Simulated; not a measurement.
# C: Ta on a C site

Aim: put Ta on a C site into a supercell of C, relax it, and see where its spin, its levels and any extra charge sit.

Program: an electronic-structure code. Level of theory: DFT PBE, scalar-relativistic, plane waves, PAW. These are calculated values, not measurements.

### Step 1. The starting structure

Symmetry: Fd-3m, No. 227, cubic system. The conventional cell has a = 3.567 Å, b = 3.567 Å, c = 3.567 Å, α = 90.00°, β = 90.00°, γ = 90.00°. Around C (site symmetry -43m) lie 4 C at 1.54 Å.

As a file:

```
CELL_PARAMETERS angstrom
0.00000 5.35011 5.35011
5.35011 0.00000 5.35011
5.35011 5.35011 0.00000
ATOMIC_POSITIONS crystal
C 0.00000 0.00000 0.00000
C 0.00000 0.00000 0.33333
C 0.00000 0.00000 0.66667
C 0.00000 0.33333 0.00000
C 0.00000 0.33333 0.33333
C 0.00000 0.33333 0.66667
C 0.00000 0.66667 0.00000
C 0.00000 0.66667 0.33333
C 0.00000 0.66667 0.66667
C 0.33333 0.00000 0.00000
C 0.33333 0.00000 0.33333
C 0.33333 0.00000 0.66667
C 0.33333 0.33333 0.00000
C 0.33333 0.33333 0.33333
C 0.33333 0.33333 0.66667
C 0.33333 0.66667 0.00000
C 0.33333 0.66667 0.33333
C 0.33333 0.66667 0.66667
C 0.66667 0.00000 0.00000
C 0.66667 0.00000 0.33333
C 0.66667 0.00000 0.66667
C 0.66667 0.33333 0.00000
C 0.66667 0.33333 0.33333
C 0.66667 0.33333 0.66667
C 0.66667 0.66667 0.00000
C 0.66667 0.66667 0.33333
C 0.66667 0.66667 0.66667
C 0.08333 0.08333 0.08333
C 0.08333 0.08333 0.41667
C 0.08333 0.08333 0.75000
C 0.08333 0.41667 0.08333
C 0.08333 0.41667 0.41667
C 0.08333 0.41667 0.75000
C 0.08333 0.75000 0.08333
C 0.08333 0.75000 0.41667
C 0.08333 0.75000 0.75000
C 0.41667 0.08333 0.08333
C 0.41667 0.08333 0.41667
C 0.41667 0.08333 0.75000
C 0.41667 0.41667 0.08333
C 0.41667 0.41667 0.41667
C 0.41667 0.41667 0.75000
C 0.41667 0.75000 0.08333
C 0.41667 0.75000 0.41667
C 0.41667 0.75000 0.75000
C 0.75000 0.08333 0.08333
C 0.75000 0.08333 0.41667
C 0.75000 0.08333 0.75000
C 0.75000 0.41667 0.08333
C 0.75000 0.41667 0.41667
C 0.75000 0.41667 0.75000
C 0.75000 0.75000 0.08333
C 0.75000 0.75000 0.41667
C 0.75000 0.75000 0.75000
```

The runs take a perfect supercell of 54 atoms; the defect goes to fractional position (0.000, 0.000, 0.000).

### Step 2. The perfect supercell

File input.yaml:

```yaml
crystal:
  lattice:
    - [0.0, 5.35011, 5.35011]
    - [5.35011, 0.0, 5.35011]
    - [5.35011, 5.35011, 0.0]
  atoms:
    - { symbol: C, position: [0.0, 0.0, 0.0] }
    - { symbol: C, position: [0.0, 0.0, 0.333333] }
    - { symbol: C, position: [0.0, 0.0, 0.666667] }
    - { symbol: C, position: [0.0, 0.333333, 0.0] }
    - { symbol: C, position: [0.0, 0.333333, 0.333333] }
    - { symbol: C, position: [0.0, 0.333333, 0.666667] }
    - { symbol: C, position: [0.0, 0.666667, 0.0] }
    - { symbol: C, position: [0.0, 0.666667, 0.333333] }
    - { symbol: C, position: [0.0, 0.666667, 0.666667] }
    - { symbol: C, position: [0.333333, 0.0, 0.0] }
    - { symbol: C, position: [0.333333, 0.0, 0.333333] }
    - { symbol: C, position: [0.333333, 0.0, 0.666667] }
    - { symbol: C, position: [0.333333, 0.333333, 0.0] }
    - { symbol: C, position: [0.333333, 0.333333, 0.333333] }
    - { symbol: C, position: [0.333333, 0.333333, 0.666667] }
    - { symbol: C, position: [0.333333, 0.666667, 0.0] }
    - { symbol: C, position: [0.333333, 0.666667, 0.333333] }
    - { symbol: C, position: [0.333333, 0.666667, 0.666667] }
    - { symbol: C, position: [0.666667, 0.0, 0.0] }
    - { symbol: C, position: [0.666667, 0.0, 0.333333] }
    - { symbol: C, position: [0.666667, 0.0, 0.666667] }
    - { symbol: C, position: [0.666667, 0.333333, 0.0] }
    - { symbol: C, position: [0.666667, 0.333333, 0.333333] }
    - { symbol: C, position: [0.666667, 0.333333, 0.666667] }
    - { symbol: C, position: [0.666667, 0.666667, 0.0] }
    - { symbol: C, position: [0.666667, 0.666667, 0.333333] }
    - { symbol: C, position: [0.666667, 0.666667, 0.666667] }
    - { symbol: C, position: [0.083333, 0.083333, 0.083333] }
    - { symbol: C, position: [0.083333, 0.083333, 0.416667] }
    - { symbol: C, position: [0.083333, 0.083333, 0.75] }
    - { symbol: C, position: [0.083333, 0.416667, 0.083333] }
    - { symbol: C, position: [0.083333, 0.416667, 0.416667] }
    - { symbol: C, position: [0.083333, 0.416667, 0.75] }
    - { symbol: C, position: [0.083333, 0.75, 0.083333] }
    - { symbol: C, position: [0.083333, 0.75, 0.416667] }
    - { symbol: C, position: [0.083333, 0.75, 0.75] }
    - { symbol: C, position: [0.416667, 0.083333, 0.083333] }
    - { symbol: C, position: [0.416667, 0.083333, 0.416667] }
    - { symbol: C, position: [0.416667, 0.083333, 0.75] }
    - { symbol: C, position: [0.416667, 0.416667, 0.083333] }
    - { symbol: C, position: [0.416667, 0.416667, 0.416667] }
    - { symbol: C, position: [0.416667, 0.416667, 0.75] }
    - { symbol: C, position: [0.416667, 0.75, 0.083333] }
    - { symbol: C, position: [0.416667, 0.75, 0.416667] }
    - { symbol: C, position: [0.416667, 0.75, 0.75] }
    - { symbol: C, position: [0.75, 0.083333, 0.083333] }
    - { symbol: C, position: [0.75, 0.083333, 0.416667] }
    - { symbol: C, position: [0.75, 0.083333, 0.75] }
    - { symbol: C, position: [0.75, 0.416667, 0.083333] }
    - { symbol: C, position: [0.75, 0.416667, 0.416667] }
    - { symbol: C, position: [0.75, 0.416667, 0.75] }
    - { symbol: C, position: [0.75, 0.75, 0.083333] }
    - { symbol: C, position: [0.75, 0.75, 0.416667] }
    - { symbol: C, position: [0.75, 0.75, 0.75] }
basis:
  ecutwfc: 420
  fft_grid_basis: typed
kpoints:
  mp_grid: { grid: [2, 2, 2] }
hamiltonian:
  xc: pbe
  pseudopotentials: { kind: paw }
scf:
  occupations: { method: gaussian, width: 0.05 }
output:
  forces: true
  stress: false
  eigenvalues: true
  bader: false
  write_density: true
  volumetric_format: npy
```

Started as:

```
$ dft run input.yaml --threads 4 --pin off --max-ram 10240MiB --backend cpu --events-out ev --progress --plain --runs-dir out
```

What it wrote, cut to the lines that bear on the results:

```text
Warning: the atoms were moved onto the symmetric positions of the space group found under crystal.symmetry.tolerance 1.0e-5 (fractional; no operation is sought that the atoms, as they stand in a round, miss by more than twice it, and no atom is moved by as much as it), and the run uses [...]
Warning: RAYON_NUM_THREADS=4 ignored (pool sized by the plan → 4); use --threads N
[...]
Pseudopotentials: kind: paw
Pseudopotential: C, paw, valence charge 4, recommended cutoff 420 eV (normal), C.paw
Functional definition: PBE
[...]
Crystal: 54 atoms, lattice volume = 306.280 Å³
Basis set: ecut = 420 eV, 5961 PW (Γ), exchange–correlation on 108×108×108 points (8 copies of the dense FFT grid, shifted against one another)
Bands: 162, of which v1, the nominal top of the filled ones, is band 108 counted from 1 (107 counted from 0)
Symmetry: 1296 space group operations
[...]
k-points: 3 of 8
[...]
SCF iter   1: F=—  HF=-13543.358318 eV  |F-HF|=—  |Δ(HF+E_count)|=         —  Δρ=1.89e-3  dr2=3.87e-3  ethr=1.77e-3  ⟨swp⟩=5.0  Hψ=1922  notcnv=0  defer=80
[...]
SCF iter   6: F=-13543.363422 eV  HF=-13543.363422 eV  |F-HF|=1.38e-10  |Δ(HF+E_count)|=  7.04e-10  Δρ=2.17e-7  dr2=5.41e-11  ethr=3.81e-12  ⟨swp⟩=5.0  Hψ=1347  notcnv=0
[...]
SCF converged after 6 iterations
Free energy (F): -13543.363422 eV
[...]
E sigma→0 (E₀):  -13543.363422 eV
Fermi energy:    15.399133 eV
[...]
--- Forces (eV/Å), atoms counted from 1 ---
  atom   1  C     -0.00000000     0.00000000     0.00000000
  atom   2  C     -0.00000000     0.00000000     0.00000000
  atom   3  C     -0.00000000     0.00000000     0.00000000
  atom   4  C     -0.00000000    -0.00000000     0.00000000
  atom   5  C     -0.00000000     0.00000000     0.00000000
  atom   6  C     -0.00000000     0.00000000    -0.00000000
  atom   7  C     -0.00000000    -0.00000000     0.00000000
  atom   8  C     -0.00000000     0.00000000     0.00000000
[...]
--- Band table (eV) ---
[...]
```

Run time: 1.4 s. Hardware: 4 threads of Intel Xeon Platinum 8488C (Sapphire Rapids), shared host; peak memory 1 GiB.

### Step 3. Relaxing the defect cell


File input.yaml:

```yaml
crystal:
  lattice:
    - [0.0, 5.35011, 5.35011]
    - [5.35011, 0.0, 5.35011]
    - [5.35011, 5.35011, 0.0]
  atoms:
    - { symbol: Ta, position: [-0.0074059855, 0.0046144659, 0.0044111987], spin: 0.5 }
    - { symbol: C, position: [-0.0037103587, 0.0004097622, 0.3346604366] }
    - { symbol: C, position: [-0.0029440901, -0.001357286, 0.6677713056] }
    - { symbol: C, position: [-0.0024758903, 0.3318341947, 0.0038167778] }
    - { symbol: C, position: [0.0, 0.333333, 0.333333] }
    - { symbol: C, position: [0.0028099383, 0.336238547, 0.6636815589] }
    - { symbol: C, position: [-0.0016571764, 0.6672696131, 0.0085524291] }
    - { symbol: C, position: [-0.0099220694, 0.6703652068, 0.3389402666] }
    - { symbol: C, position: [0.0, 0.666667, 0.666667] }
    - { symbol: C, position: [0.3280767246, 0.0052867021, 0.0059737843] }
    - { symbol: C, position: [0.333333, 0.0, 0.333333] }
    - { symbol: C, position: [0.3312775755, 0.0018639564, 0.6685023315] }
    - { symbol: C, position: [0.333333, 0.333333, 0.0] }
    - { symbol: C, position: [0.333333, 0.333333, 0.333333] }
    - { symbol: C, position: [0.333333, 0.333333, 0.666667] }
    - { symbol: C, position: [0.3366060942, 0.6630296743, -0.0015709275] }
    - { symbol: C, position: [0.333333, 0.666667, 0.333333] }
    - { symbol: C, position: [0.333333, 0.666667, 0.666667] }
    - { symbol: C, position: [0.6586629071, -0.0023352234, -0.0001740962] }
    - { symbol: C, position: [0.6593158206, 0.0046626814, 0.3333556496] }
    - { symbol: C, position: [0.666667, 0.0, 0.666667] }
    - { symbol: C, position: [0.6741561437, 0.3269187665, -0.0061423681] }
    - { symbol: C, position: [0.666667, 0.333333, 0.333333] }
    - { symbol: C, position: [0.666667, 0.333333, 0.666667] }
    - { symbol: C, position: [0.666667, 0.666667, 0.0] }
    - { symbol: C, position: [0.666667, 0.666667, 0.333333] }
    - { symbol: C, position: [0.666667, 0.666667, 0.666667] }
    - { symbol: C, position: [0.0793948419, 0.0829566259, 0.0821590225], spin: 0.5 }
    - { symbol: C, position: [0.083333, 0.083333, 0.416667] }
    - { symbol: C, position: [0.0790888897, 0.0884687949, 0.7518300985], spin: 0.5 }
    - { symbol: C, position: [0.083333, 0.416667, 0.083333] }
    - { symbol: C, position: [0.083333, 0.416667, 0.416667] }
    - { symbol: C, position: [0.0825920787, 0.4076669492, 0.7597533538] }
    - { symbol: C, position: [0.0814431678, 0.7525770914, 0.0838405257], spin: 0.5 }
    - { symbol: C, position: [0.0771834787, 0.758434717, 0.4170996307] }
    - { symbol: C, position: [0.0762413373, 0.7575916897, 0.7526503478] }
    - { symbol: C, position: [0.416667, 0.083333, 0.083333] }
    - { symbol: C, position: [0.416667, 0.083333, 0.416667] }
    - { symbol: C, position: [0.4244481846, 0.0725068188, 0.7550161016] }
    - { symbol: C, position: [0.416667, 0.416667, 0.083333] }
    - { symbol: C, position: [0.416667, 0.416667, 0.416667] }
    - { symbol: C, position: [0.416667, 0.416667, 0.75] }
    - { symbol: C, position: [0.4151527938, 0.7491842167, 0.0828082493] }
    - { symbol: C, position: [0.416667, 0.75, 0.416667] }
    - { symbol: C, position: [0.4200881879, 0.7484881992, 0.7512509313] }
    - { symbol: C, position: [0.751191703, 0.0838888997, 0.0789015175], spin: 0.5 }
    - { symbol: C, position: [0.7487239127, 0.0813026277, 0.4160057144] }
    - { symbol: C, position: [0.7539127611, 0.0864704932, 0.7557675443] }
    - { symbol: C, position: [0.7566146697, 0.4130702218, 0.0790583616] }
    - { symbol: C, position: [0.75, 0.416667, 0.416667] }
    - { symbol: C, position: [0.7511392079, 0.4112379968, 0.751246391] }
    - { symbol: C, position: [0.7497122458, 0.7527381085, 0.079152489] }
    - { symbol: C, position: [0.749378066, 0.7568502185, 0.4134289534] }
    - { symbol: C, position: [0.75, 0.75, 0.75] }
magnetization:
  spin_polarized: true
basis:
  ecutwfc: 420
  fft_grid_basis: typed
kpoints:
  mp_grid: { grid: [2, 2, 2] }
hamiltonian:
  xc: pbe
  pseudopotentials: { kind: paw }
scf:
  occupations: { method: gaussian, width: 0.05 }
output:
  forces: true
  stress: false
  eigenvalues: false
  bader: false
  write_density: false
  volumetric_format: npy
  populations: true
relax:
  adjacent_minimum: "off"
  max_steps: 25
  f_tol: 0.05
```

Started as:

```
$ dft run input.yaml --threads 4 --pin off --max-ram 10240MiB --backend cpu --events-out ev --progress --plain --runs-dir out
```

What it wrote:

```text
settings of this run that can trade accuracy for cost: output.eigenvalues: false. Do not mix this run's numbers with those of runs without the same settings; the input reference describes each key
Warning: RAYON_NUM_THREADS=4 ignored (pool sized by the plan → 4); use --threads N
Engine: dft, x86_64-unknown-linux-gnu
[... 1 set-up line as earlier in the session ...]
Pseudopotential: Ta, paw, valence charge 13, recommended cutoff 420 eV (normal), Ta.paw
[... 2 set-up lines as earlier in the session ...]
  parameter kappa = 0.804
  parameter beta = 0.06672455060314922
  exchange = pbe_x(kappa = kappa, mu = beta*pi^2/3)
  correlation = pbe_c(beta = beta)
Crystal: 54 atoms, lattice volume = 306.280 Å³
Basis set: ecut = 420 eV, 5961 PW (Γ), exchange–correlation on 108×108×108 points (8 copies of the dense FFT grid, shifted against one another)
Bands: 168, of which v1, the nominal top of the filled ones, is band 113 counted from 1 (112 counted from 0)
Symmetry: 1 space group operations
Space group: P1 (ITA 1), of the structure as read, at distance tolerance 6.7e-5 Å
Magnetic group: BNS 1.1 (UNI 1), of the structure as read, at distance tolerance 6.7e-5 Å
k-points: 8
Non-local potential: Ta, projectors of the file, l = 0: 3, l = 1: 2, l = 2: 2, l = 3: 1
Non-local potential: C, projectors of the file, l = 0: 2, l = 1: 2, l = 2: 1
PAW form: soft (Blöchl's): semilocal exchange-correlation on the pseudo side does not see the compensation charge
PAW one-centre angular grid: Ta, 590 points (default); XC on 64 Gauss nodes
PAW one-centre angular grid: C, 110 points (default); XC on 64 Gauss nodes
Initial density: superposition of atomic densities (chi_scale 0.1, normalization cell, long waves kept (reshape's long-wave potential 0.13 eV rms))
Starting moments: Σ|m| = 2.5 μB on 5 of 54 sites
Initial wavefunctions: pseudopotential atomic-orbital guess
Functional: x = pbe(κ = 0.804, μ = 0.2195149727645171), c = pbe(β = 0.06672455060314922)
SCF iter   1: F=—  HF=-23142.787358 eV  |F-HF|=—  |Δ(HF+E_count)|=         —  Δρ=7.80e-2 (↑7.31e-2 ↓7.80e-2)  dr2=6.05e1  dr2_m=2.77e-1  M=0.500 μB ∫|m|=0.610 μB  β_m=0.30  ethr=3.10e-3  ⟨swp⟩=6.0  Hψ=11622  notcnv=0  defer=388
Mixer restart at iter 1: flushing history
preconditioner: auto → Kerker (q_TF=auto, 2.592 Å⁻¹)  [metal: Δε(μ)=0.023 eV  Ē_g=16.826 eV  σ=0.050 eV  W_gap=0.26  n_scr=88 (ndim 8)  ℏωp=31.3 eV  f_vac=0.000  D(μ)=3.93/eV (n_scr^D=14)]
spin=Collinear: Kerker preconditioning applied to the charge; magnetization (m = ρ↑ − ρ↓) channel mixes plain (no charge-response kernel on spin).
SCF iter   2: F=—  HF=-23164.744968 eV  |F-HF|=—  |Δ(HF+E_count)|=    2.20e1  Δρ=6.06e-2 (↑5.58e-2 ↓6.06e-2)  dr2=4.29e1  dr2_m=1.49e-1  M=0.500 μB ∫|m|=0.581 μB  β_m=0.65  ethr=3.10e-3  ⟨swp⟩=3.8  Hψ=4889  notcnv=0  defer=784
SCF iter   3: F=—  HF=-23190.093905 eV  |F-HF|=—  |Δ(HF+E_count)|=    2.53e1  Δρ=1.17e-2 (↑1.16e-2 ↓1.17e-2)  dr2=6.81e0  dr2_m=1.47e-3  M=0.446 μB ∫|m|=0.464 μB  β_m=0.82  ethr=3.10e-3  ⟨swp⟩=4.0  Hψ=4984  notcnv=0  defer=784
SCF iter   4: F=—  HF=-23189.525764 eV  |F-HF|=—  |Δ(HF+E_count)|=   5.68e-1  Δρ=4.53e-3 (↑4.48e-3 ↓4.53e-3)  dr2=7.01e-1  dr2_m=8.31e-5  M=0.421 μB ∫|m|=0.447 μB  β_m=0.91  ethr=3.02e-3  ⟨swp⟩=2.2  Hψ=3246  notcnv=0  defer=788
SCF iter   5: F=—  HF=-23189.532987 eV  |F-HF|=—  |Δ(HF+E_count)|=   7.22e-3  Δρ=1.60e-3 (↑1.60e-3 ↓1.60e-3)  dr2=6.64e-2  dr2_m=5.33e-5  M=0.399 μB ∫|m|=0.425 μB  β_m=0.96  ethr=3.12e-4  ⟨swp⟩=3.9  Hψ=5035  notcnv=0  defer=788
SCF iter   6: F=—  HF=-23189.520058 eV  |F-HF|=—  |Δ(HF+E_count)|=         —  Δρ=7.19e-4 (↑7.19e-4 ↓6.68e-4)  dr2=1.19e-2  dr2_m=1.21e-4  M=0.362 μB ∫|m|=0.386 μB  β_m=0.96  ethr=2.95e-5  ⟨swp⟩=2.9  Hψ=4468  notcnv=0  defer=788
Mixer restart at iter 6: flushing history
SCF iter   7: F=—  HF=-23189.519068 eV  |F-HF|=—  |Δ(HF+E_count)|=   9.90e-4  Δρ=3.79e-4 (↑3.25e-4 ↓3.79e-4)  dr2=4.43e-3  dr2_m=5.13e-5  M=0.343 μB ∫|m|=0.365 μB  β_m=0.98  ethr=5.29e-6  ⟨swp⟩=2.7  Hψ=4527  notcnv=0  defer=788
[... 121 lines left out ...]
    - { symbol: C, position: [0.6657853060957175, 0.6667695778694402, 0.6671226560038265] }
    - { symbol: C, position: [0.09999775857481472, 0.10101027883937858, 0.1013230189341524] }
    - { symbol: C, position: [0.08129185167197048, 0.08227753685721148, 0.418549659262902] }
    - { symbol: C, position: [0.09997422162174659, 0.10094524920174737, 0.6984100635597031] }
    - { symbol: C, position: [0.08128962243543872, 0.4181792041049317, 0.0826401447611241] }
    - { symbol: C, position: [0.08129403898484502, 0.4181682606452938, 0.41854493324941766] }
    - { symbol: C, position: [0.08377560015681479, 0.4167426128114399, 0.7500636755125363] }
    - { symbol: C, position: [0.09999768256362912, 0.697966594725616, 0.10131510397248628] }
    - { symbol: C, position: [0.08377635031891145, 0.7497119899484543, 0.41708412074671375] }
    - { symbol: C, position: [0.08377467094723545, 0.7496999933162257, 0.7500648644701059] }
    - { symbol: C, position: [0.41719801236011933, 0.08227352353760661, 0.08263660277306784] }
    - { symbol: C, position: [0.41718257671367204, 0.08228051361075478, 0.4185412710073658] }
    - { symbol: C, position: [0.41575660685514537, 0.08476129434417756, 0.7500611406047981] }
    - { symbol: C, position: [0.41719510906000595, 0.4181760898995787, 0.08264189506790753] }
    - { symbol: C, position: [0.41597948956345404, 0.4169683101479596, 0.417325547251184] }
    - { symbol: C, position: [0.41598364934912413, 0.4169674199179617, 0.7503680692047303] }
    - { symbol: C, position: [0.41574486505950725, 0.7497160140751915, 0.08511216982904879] }
    - { symbol: C, position: [0.4159810580354016, 0.7500114159290585, 0.4173256725123221] }
    - { symbol: C, position: [0.4157575638306432, 0.7497023744361044, 0.7500617832559937] }
    - { symbol: C, position: [0.6970038710550964, 0.10097638254528651, 0.10131618163575368] }
    - { symbol: C, position: [0.7487138648047231, 0.08476517770811326, 0.41709268929250715] }
    - { symbol: C, position: [0.748723289437454, 0.08475491134826829, 0.7500687217211213] }
    - { symbol: C, position: [0.7487249656917354, 0.41673686092438494, 0.08511498019844088] }
    - { symbol: C, position: [0.749026410225559, 0.4169649496633696, 0.41732766952885425] }
    - { symbol: C, position: [0.7487248457152249, 0.4167343291660499, 0.7500660929640631] }
    - { symbol: C, position: [0.7487246675147199, 0.7497039799022673, 0.0851140507675332] }
    - { symbol: C, position: [0.7487182889365868, 0.7497063448577846, 0.41709066377087767] }
    - { symbol: C, position: [0.7492425200191614, 0.7502297039314635, 0.7505776702938666] }
--- Löwdin populations: 54 sites ---
  site symbol       q [e]    m [muB]
     0     Ta     12.0838     0.3943
     1      C      3.9928     0.0067
     2      C      3.9928     0.0067
     3      C      3.9928     0.0068
     4      C      3.9960     0.0012
     5      C      3.9928     0.0067
     6      C      3.9928     0.0068
     7      C      3.9928     0.0067
     8      C      3.9834     0.0012
     9      C      3.9928     0.0067
    10      C      3.9960     0.0012
    11      C      3.9928     0.0067
    12      C      3.9961     0.0012
    13      C      3.9960     0.0012
    14      C      3.9868     0.0001
    15      C      3.9928     0.0067
    16      C      3.9868     0.0001
    17      C      3.9868     0.0001
    18      C      3.9928     0.0067
    19      C      3.9928     0.0067
    20      C      3.9834     0.0012
    21      C      3.9928     0.0067
    22      C      3.9868     0.0001
    23      C      3.9868     0.0001
    24      C      3.9834     0.0012
    25      C      3.9868     0.0001
    26      C      3.9834     0.0012
    27      C      4.1849    -0.0037
    28      C      3.9583     0.0031
    29      C      4.1850    -0.0037
    30      C      3.9583     0.0031
    31      C      3.9583     0.0031
    32      C      3.9950    -0.0002
    33      C      4.1849    -0.0037
    34      C      3.9951    -0.0002
    35      C      3.9950    -0.0003
    36      C      3.9583     0.0031
    37      C      3.9583     0.0031
    38      C      3.9950    -0.0002
    39      C      3.9583     0.0031
    40      C      3.9873    -0.0000
    41      C      3.9873    -0.0000
    42      C      3.9951    -0.0002
    43      C      3.9873    -0.0000
    44      C      3.9950    -0.0002
    45      C      4.1849    -0.0037
    46      C      3.9951    -0.0002
    47      C      3.9950    -0.0002
    48      C      3.9951    -0.0003
    49      C      3.9873    -0.0000
    50      C      3.9950    -0.0002
    51      C      3.9950    -0.0003
    52      C      3.9951    -0.0002
    53      C      3.9857     0.0000
  spilling = 0.003550 (of n_electrons = 225.000000)
settings of this run that can trade accuracy for cost: output.eigenvalues: false. Do not mix this run's numbers with those of runs without the same settings; the input reference describes each key
```

Run time: 64 s. Hardware: 4 threads of Intel Xeon Platinum 8488C (Sapphire Rapids), shared host; peak memory 1.9 GiB.

| step | energy from step 1 (eV) | largest force component (eV/Å) |
| --- | --- | --- |
| 1 | 0.000 | 21.424 |
| 2 | -16.528 | 7.755 |
| 3 | -20.109 | 0.464 |
| 4 | -20.129 | 0.086 |
| 5 | -20.131 | 0.004 |

(Continued in part 2 of 3.)
